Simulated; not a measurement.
# Ni on a Ga site in GaP

Aim: make a Ni on a Ga site in a supercell of 16 atoms of GaP, relax it, in the charges +1, 0, -1, and find its formation energy, moment and surroundings.

Method: DFT PBE, scalar-relativistic, plane waves, PAW.

2 further runs of the same task are left out: 2 set aside as unsound or not needed.

## 1. The structure to begin with

Symmetry: P6_3mc, No. 186, hexagonal system. Conventional cell: a = 3.881 Å, b = 3.881 Å, c = 6.394 Å, α = 90.00°, β = 90.00°, γ = 120.00°. Around Ga (site symmetry 3m) lie 4 P at 2.38 to 2.39 Å. P (site symmetry 3m) has 4 Ga at 2.38 to 2.39 Å as nearest neighbours.

As a file:

```
CELL_PARAMETERS angstrom
3.88110 0.00000 0.00000
-1.94055 3.36113 0.00000
0.00000 0.00000 6.39383
ATOMIC_POSITIONS crystal
Ga 0.66667 0.33333 0.49995
Ga 0.33333 0.66667 0.99995
P 0.66667 0.33333 0.87405
P 0.33333 0.66667 0.37405
```

It goes back to an entry of the Materials Project, which need not be the stable form.

It is the result of an earlier relaxation at this level (volume 20.85 Å³/atom; gap on the mesh: 1.29 eV).

The host's static dielectric tensor, from an earlier linear-response run, has a mean of 12.44.

## 2. Reference: the perfect crystal in the supercell

Input file input.yaml:

```yaml
crystal:
  lattice:
    - [0.0, 0.0, -6.3938254072]
    - [3.8810974672, -6.7222580023, 0.0]
    - [-7.7621949344, 0.0, 0.0]
  atoms:
    - { symbol: Ga, position: [0.5000496605, 0.3333333333, 0.1666666667] }
    - { symbol: Ga, position: [0.5000496605, 0.8333333333, 0.1666666667] }
    - { symbol: Ga, position: [0.5000496605, 0.3333333333, 0.6666666667] }
    - { symbol: Ga, position: [0.5000496605, 0.8333333333, 0.6666666667] }
    - { symbol: Ga, position: [4.96605e-05, 0.1666666667, 0.3333333333] }
    - { symbol: Ga, position: [4.96605e-05, 0.6666666667, 0.3333333333] }
    - { symbol: Ga, position: [4.96605e-05, 0.1666666667, 0.8333333333] }
    - { symbol: Ga, position: [4.96605e-05, 0.6666666667, 0.8333333333] }
    - { symbol: P, position: [0.1259503395, 0.3333333333, 0.1666666667] }
    - { symbol: P, position: [0.1259503395, 0.8333333333, 0.1666666667] }
    - { symbol: P, position: [0.1259503395, 0.3333333333, 0.6666666667] }
    - { symbol: P, position: [0.1259503395, 0.8333333333, 0.6666666667] }
    - { symbol: P, position: [0.6259503395, 0.1666666667, 0.3333333333] }
    - { symbol: P, position: [0.6259503395, 0.6666666667, 0.3333333333] }
    - { symbol: P, position: [0.6259503395, 0.1666666667, 0.8333333333] }
    - { symbol: P, position: [0.6259503395, 0.6666666667, 0.8333333333] }
basis:
  ecutwfc: 420
  xc_grid: 2
kpoints:
  mp_grid: { grid: [1, 1, 1], shift: [0.0, 0.0, 0.0] }
hamiltonian:
  xc: pbe
scf:
  occupations: { method: gaussian, width: 0.01 }
output:
  forces: true
  stress: true
  eigenvalues: true
```

Launch:

```console
$ dft run input.yaml --threads 4 --pin off --max-ram 8192MiB --backend cpu --events-out ev --progress --plain --runs-dir out
```

Log, cut to the lines that bear on the results:

```text
Warning: RAYON_NUM_THREADS=4 ignored (pool sized by the plan → 4); use --threads N
[...]
Pseudopotentials: kind: paw
Pseudopotential: Ga, paw, valence charge 13, recommended cutoff 420 eV (normal), Ga.paw
Pseudopotential: P, paw, valence charge 5, recommended cutoff 420 eV (normal), P.paw
Functional definition: PBE
[...]
Crystal: 16 atoms, lattice volume = 333.626 Å³
Basis set: ecut = 420 eV, 6459 PW (Γ), exchange–correlation on 90×108×108 points (8 copies of the dense FFT grid, shifted against one another)
Bands: 88, of which v1, the nominal top of the filled ones, is band 72 counted from 1 (71 counted from 0)
Symmetry: 48 space group operations
Space group: P63mc (ITA 186), of the structure as read, at distance tolerance 6.9e-5 Å
[...]
Free energy (F): -36308.821410 eV
[...]
E sigma→0 (E₀):  -36308.821410 eV
Fermi energy:    7.547799 eV
[...]
--- Forces (eV/Å), atoms counted from 1 ---
  atom   1  Ga    -0.00000000     0.00000000     0.00717330
  atom   2  Ga    -0.00000000     0.00000000     0.00717330
  atom   3  Ga    -0.00000000     0.00000000     0.00717330
  atom   4  Ga    -0.00000000     0.00000000     0.00717330
  atom   5  Ga     0.00000000    -0.00000000     0.00717330
  atom   6  Ga     0.00000000    -0.00000000     0.00717330
  atom   7  Ga     0.00000000    -0.00000000     0.00717330
  atom   8  Ga     0.00000000    -0.00000000     0.00717330
[...]
--- Stress (GPa, compression-positive) ---
        6.697238      -0.000000      -0.000000
        0.000000       6.697238      -0.000000
        0.000000       0.000000      -7.838232
  P = ⅓ Tr σ = 1.8521 GPa (18.521 kbar)
--- Band table (eV) ---
[...]
```

Wall time 0.88 s (4 threads of Arm Neoverse V1, shared host); peak memory 0.43 GiB.

The supercell's rows, in vectors of the relaxed cell: 0 0 -1; 0 -2 0; -2 0 0.

## 3. Making the defect

The atom at (0.500, 0.333, 0.167) of the supercell is replaced. The other atoms start on their ideal sites. Its neighbours are 3 P at 2.38 Å, 1 P at 2.39 Å.

## 4. Charge state 0

input.yaml, as its differences from that of step 2:

```diff
@@ -6,3 +6,3 @@
   atoms:
-    - { symbol: Ga, position: [0.5000496605, 0.3333333333, 0.1666666667] }
+    - { symbol: Ni, position: [0.5000496605, 0.3333333333, 0.1666666667], spin: 2.0 }
     - { symbol: Ga, position: [0.5000496605, 0.8333333333, 0.1666666667] }
@@ -22,2 +22,12 @@
     - { symbol: P, position: [0.6259503395, 0.6666666667, 0.8333333333] }
+  host:
+    lattice:
+      - [3.8810974672, 0.0, 0.0]
+      - [-1.9405487336, 3.3611290012, 0.0]
+      - [0.0, 0.0, 6.3938254072]
+    atoms:
+      - { symbol: Ga, position: [0.6666666667, 0.3333333333, 0.4999503395] }
+      - { symbol: Ga, position: [0.3333333333, 0.6666666667, -4.96605e-05] }
+      - { symbol: P, position: [0.6666666667, 0.3333333333, 0.8740496605] }
+      - { symbol: P, position: [0.3333333333, 0.6666666667, 0.3740496605] }
 basis:
@@ -33,3 +43,13 @@
   forces: true
-  stress: true
+  stress: false
   eigenvalues: true
+  populations: true
+  charged_corrections:
+    defect_position: [0.50004966, 0.33333333, 0.16666667]
+    epsilon: [[12.175, 0.0, 0.0], [0.0, 12.175, 0.0], [0.0, 0.0, 12.9624]]
+magnetization:
+  spin_polarized: true
+relax:
+  adjacent_minimum: "off"
+  f_tol: 0.025
+  max_steps: 45
```

Launch:

```console
$ dft run input.yaml --threads 4 --pin off --max-ram 8192MiB --backend cpu --events-out ev --progress --plain --runs-dir out
```

Log, cut to the lines that bear on the results:

```text
Warning: RAYON_NUM_THREADS=4 ignored (pool sized by the plan → 4); use --threads N
[...]
[... 1 set-up line as earlier in the session ...]
Pseudopotential: Ni, paw, valence charge 18, recommended cutoff 420 eV (normal), Ni.paw
[... 3 set-up lines as earlier in the session ...]
[...]
Crystal: 16 atoms, lattice volume = 333.626 Å³
[...]
spin=Collinear: Resta preconditioning applied to the charge; magnetization (m = ρ↑ − ρ↓) channel mixes plain (no charge-response kernel on spin).
[...]
SCF iter   7: F=—  HF=-38366.061313 eV  |F-HF|=—  |Δ(HF+E_count)|=   9.47e-6  Δρ=3.13e-5 (↑3.13e-5 ↓2.83e-5)  dr2=8.73e-6  dr2_m=6.69e-8  M=3.000 μB ∫|m|=3.165 μB  β_m=0.72  ethr=3.40e-8  ⟨swp⟩=2.0  Hψ=325  notcnv=0  defer=20
```

## 5. The log goes on: Ni on a Ga site (b), charge +0, atoms relaxed at the host's cell

Output, continued:

```text
SCF iter   8: F=-38366.061312 eV  HF=-38366.061314 eV  |F-HF|=2.26e-6  |Δ(HF+E_count)|=   1.64e-6  Δρ=1.96e-5 (↑8.42e-6 ↓1.96e-5)  dr2=2.35e-6  dr2_m=1.07e-7  M=3.000 μB ∫|m|=3.165 μB  ethr=5.86e-9  ⟨swp⟩=11.5  Hψ=854  notcnv=0
SCF 3 converged in 8 iterations: F = -38366.061312 eV  dr2 = 2.35e-6
relax step   3: F+E_penalty+E_count = -38366.06131214 eV  Δ(F+E_penalty+E_count) = -4.309e-2 eV  max|allowed force component| = 5.980e-2 eV/Å  Δτ_max = 0.0601 Å  (8 SCF iters, dr2 threshold 2.28e-5 eV, accepted)
[... 2 lines left out ...]
spin=Collinear: Resta preconditioning applied to the charge; magnetization (m = ρ↑ − ρ↓) channel mixes plain (no charge-response kernel on spin).
[... 8 lines left out ...]
SCF 4 converged in 9 iterations: F = -38366.062633 eV  dr2 = 1.49e-8
relax step   4: F+E_penalty+E_count = -38366.06263264 eV  Δ(F+E_penalty+E_count) = -1.321e-3 eV  max|allowed force component| = 1.159e-2 eV/Å  Δτ_max = 0.0075 Å  (9 SCF iters, accepted)
SCF converged after 9 iterations
Magnetization: 3.0000 μB (76.0000 up, 73.0000 down)
Absolute magnetization: 3.1676 μB (∫|ρ↑−ρ↓|, with the PAW one-centre terms)
Spin contamination: 0.0130 ħ² per cell (⟨S²⟩ above its minimum at these occupations)
Per-site moments (μB) at R_I (Å): [(0.8468787980465957, 0.9201836243708232), (0.008674623678677239, 0.9823591388401375), (0.00867462367867723, 0.982359138840137), (0.008674623678677258, 0.9823591388401378), (0.009613568308209999, 0.9876267142399608), (0.009613568308209955, 0.9876267142399607), (0.009613568308210012, 0.9876267142399614), (-0.0002703157617760792, 0.9790829544327547), (0.12297032517255231, 0.9201836243708232), (0.07905926850342748, 0.9790829544327551), (0.0790592685034278, 0.9790829544327547), (0.07905926850342766, 0.9790829544327555), (0.22275656971496702, 0.9402144586917388), (0.22275656971496696, 0.9402144586917385), (0.2227565697149674, 0.9402144586917398), (0.06439234830557933, 0.982359138840137)]
Free energy (F): -38366.062633 eV
Harris-Foulkes:  -38366.062633 eV  (|F-HF|=1.41e-8)
Internal energy: -38366.062633 eV  (E = F + TS)
E sigma→0 (E₀):  -38366.062633 eV
Fermi energy:    7.498615 eV
--- Per-component energies (eV) ---
  E_band       = -927.789383
  E_kinetic    = 1653.423984
  E_local      = -20962.176162  (includes V_loc(G=0)·N_el)
  E_nonlocal   = 3884.760246
  E_hartree    = 9486.432290
  E_xc         = -1054.434723
  E_vxc        = -993.792746  (∫ρ·V_xc dr)
  E_paw        = -20117.073712  (= ΣΔE_a)
  E_vpaw       = -3482.857673  (= ΣTr[D̂ρ^β])
  E_aug_tail   = -0.000229  (compensation charges beyond the density's cutoff)
  E_ewald      = -11256.994326
  E_smearing   = -0.000000  (= −TS)
  E_closure    = -0.000000  (closes the sum)
  Σ components = -38366.062633   (vs F -38366.062633, Δ=0.00e0)
--- Forces (eV/Å), atoms counted from 1 ---
  atom   1  Ni    -0.00000000    -0.00000000    -0.00919956
  atom   2  Ga     0.00622283     0.00359275    -0.00480900
  atom   3  Ga    -0.00000000    -0.00718551    -0.00480900
  atom   4  Ga    -0.00622283     0.00359275    -0.00480900
  atom   5  Ga    -0.00566885     0.00327291     0.01000939
  atom   6  Ga     0.00000000    -0.00654582     0.01000939
  atom   7  Ga     0.00566885     0.00327291     0.01000939
  atom   8  Ga    -0.00000000    -0.00000000    -0.00904463
  atom   9  P     -0.00000000    -0.00000000    -0.01158814
  atom  10  P     -0.00477925    -0.00275930     0.00502183
  atom  11  P      0.00000000     0.00551860     0.00502183
  atom  12  P      0.00477925    -0.00275930     0.00502183
  atom  13  P     -0.00662229     0.00382338    -0.00188944
  atom  14  P     -0.00000000    -0.00764676    -0.00188944
  atom  15  P      0.00662229     0.00382338    -0.00188944
  atom  16  P      0.00000000     0.00000000     0.00482465
  max |Σ_I F_I| component: 9.35e-6 eV/Å
--- Band table (eV) ---
[... 2 lines left out ...]
--- Relaxed structure (4 steps of the walk, 4 accepted, 0 SCFs on fresh bases) ---
  F+E_penalty+E_count = -38366.06263264 eV   max|allowed force component| = 1.159e-2 eV/Å
  atoms:
    - { symbol: Ni, position: [0.49717944365062544, 0.33333333333333337, 0.16666666666666669] }
    - { symbol: Ga, position: [0.5029220996933357, 0.8342270568262601, 0.1684541136525205] }
    - { symbol: Ga, position: [0.5029220996933357, 0.3315458863474794, 0.6657729431737396] }
    - { symbol: Ga, position: [0.5029220996933357, 0.8342270568262601, 0.6657729431737396] }
    - { symbol: Ga, position: [-0.0019323125737301914, 0.16972630826930687, 0.33027369173069304] }
    - { symbol: Ga, position: [-0.001932312573730191, 0.6605473834613863, 0.33027369173069315] }
    - { symbol: Ga, position: [-0.0019323125737301908, 0.16972630826930687, 0.8394526165386136] }
    - { symbol: Ga, position: [0.0032529912048897573, 0.6666666666666665, 0.8333333333333333] }
    - { symbol: P, position: [0.14828843737120945, 0.33333333333333337, 0.16666666666666669] }
    - { symbol: P, position: [0.12249502545723742, 0.8338539993543951, 0.16770799870879044] }
    - { symbol: P, position: [0.12249502545723742, 0.3322920012912095, 0.6661460006456046] }
    - { symbol: P, position: [0.12249502545723742, 0.8338539993543951, 0.6661460006456046] }
    - { symbol: P, position: [0.6217040939341453, 0.17447849668939627, 0.3255215033106037] }
    - { symbol: P, position: [0.6217040939341453, 0.6510430066212074, 0.3255215033106037] }
    - { symbol: P, position: [0.6217040939341453, 0.17447849668939627, 0.8489569933787923] }
    - { symbol: P, position: [0.6237124082403106, 0.6666666666666665, 0.8333333333333333] }
--- Löwdin populations: 16 sites ---
  site symbol       q [e]    m [muB]
     0     Ni     17.4218     0.7847
     1     Ga     12.9189    -0.0229
     2     Ga     12.9189    -0.0229
     3     Ga     12.9189    -0.0229
     4     Ga     12.8719    -0.0124
     5     Ga     12.8719    -0.0124
     6     Ga     12.8719    -0.0124
     7     Ga     12.8632    -0.0173
     8      P      5.2109     0.2725
     9      P      5.0623     0.1465
    10      P      5.0623     0.1465
    11      P      5.0623     0.1465
    12      P      5.0898     0.4692
    13      P      5.0898     0.4692
    14      P      5.0898     0.4692
    15      P      5.0567     0.1144
  spilling = 0.004154 (of n_electrons = 149.000000)
```

Wall time 9.2 s (4 threads of Arm Neoverse V1, shared host); peak memory 0.59 GiB.

Relaxation path:

```
step  energy from step 1 (eV/cell)  largest force component (eV/Å)
   1                        0.0000                          1.0852
   2                       -0.2390                          0.6036
   3                       -0.2821                          0.0598
   4                       -0.2834                          0.0116
```

Step 1 is the start.

The atom that moved most is P9, by 0.14 Å.

The cell's moment is 3.00 μB; within the atoms' spheres the largest parts sit on Ni1 (0.85).

## 6. Charge 0 again, with another moment

From the relaxed positions the run starts again with a total moment of 1 μB; the lower of the two states is kept.

Input file input.yaml:

```yaml
crystal:
  lattice:
    - [0.0, 0.0, -6.3938254072]
    - [3.8810974672, -6.7222580023, 0.0]
    - [-7.7621949344, 0.0, 0.0]
  atoms:
    - { symbol: Ni, position: [0.4971794437, 0.3333333333, 0.1666666667], spin: 1.0 }
    - { symbol: Ga, position: [0.5029220997, 0.8342270568, 0.1684541137] }
    - { symbol: Ga, position: [0.5029220997, 0.3315458863, 0.6657729432] }
    - { symbol: Ga, position: [0.5029220997, 0.8342270568, 0.6657729432] }
    - { symbol: Ga, position: [-0.0019323126, 0.1697263083, 0.3302736917] }
    - { symbol: Ga, position: [-0.0019323126, 0.6605473835, 0.3302736917] }
    - { symbol: Ga, position: [-0.0019323126, 0.1697263083, 0.8394526165] }
    - { symbol: Ga, position: [0.0032529912, 0.6666666667, 0.8333333333] }
    - { symbol: P, position: [0.1482884374, 0.3333333333, 0.1666666667] }
    - { symbol: P, position: [0.1224950255, 0.8338539994, 0.1677079987] }
    - { symbol: P, position: [0.1224950255, 0.3322920013, 0.6661460006] }
    - { symbol: P, position: [0.1224950255, 0.8338539994, 0.6661460006] }
    - { symbol: P, position: [0.6217040939, 0.1744784967, 0.3255215033] }
    - { symbol: P, position: [0.6217040939, 0.6510430066, 0.3255215033] }
    - { symbol: P, position: [0.6217040939, 0.1744784967, 0.8489569934] }
    - { symbol: P, position: [0.6237124082, 0.6666666667, 0.8333333333] }
  host:
    lattice:
      - [3.8810974672, 0.0, 0.0]
      - [-1.9405487336, 3.3611290012, 0.0]
      - [0.0, 0.0, 6.3938254072]
    atoms:
      - { symbol: Ga, position: [0.6666666667, 0.3333333333, 0.4999503395] }
      - { symbol: Ga, position: [0.3333333333, 0.6666666667, -4.96605e-05] }
      - { symbol: P, position: [0.6666666667, 0.3333333333, 0.8740496605] }
      - { symbol: P, position: [0.3333333333, 0.6666666667, 0.3740496605] }
basis:
  ecutwfc: 420
  xc_grid: 2
kpoints:
  mp_grid: { grid: [1, 1, 1], shift: [0.0, 0.0, 0.0] }
hamiltonian:
  xc: pbe
scf:
  occupations: { method: gaussian, width: 0.01 }
output:
  forces: true
  stress: false
  eigenvalues: true
  populations: true
  charged_corrections:
    defect_position: [0.50004966, 0.33333333, 0.16666667]
    epsilon: [[12.175, 0.0, 0.0], [0.0, 12.175, 0.0], [0.0, 0.0, 12.9624]]
magnetization:
  spin_polarized: true
relax:
  adjacent_minimum: "off"
  f_tol: 0.025
  max_steps: 45
```

Launch:

```console
$ dft run input.yaml --threads 4 --pin off --max-ram 8192MiB --backend cpu --events-out ev --progress --plain --runs-dir out
```

Log, cut to the lines that bear on the results:

```text
Warning: RAYON_NUM_THREADS=4 ignored (pool sized by the plan → 4); use --threads N
[...]
[... 5 set-up lines as earlier in the session ...]
[...]
Crystal: 16 atoms, lattice volume = 333.626 Å³
[...]
Starting moments: Σ|m| = 1 μB on 1 of 16 sites; this step starts from the density that it was given
[...]
spin=Collinear: Resta preconditioning applied to the charge; magnetization (m = ρ↑ − ρ↓) channel mixes plain (no charge-response kernel on spin).
[...]
SCF iter   4: F=-38366.062633 eV  HF=-38366.062633 eV  |F-HF|=1.11e-8  |Δ(HF+E_count)|=   1.62e-8  Δρ=1.25e-6 (↑9.49e-7 ↓1.25e-6)  dr2=1.26e-8  dr2_m=9.82e-11  M=3.000 μB ∫|m|=3.165 μB  ethr=1.02e-11  ⟨swp⟩=2.0  Hψ=626  notcnv=0
[...]
```

(Continued in part 2 of 4.)
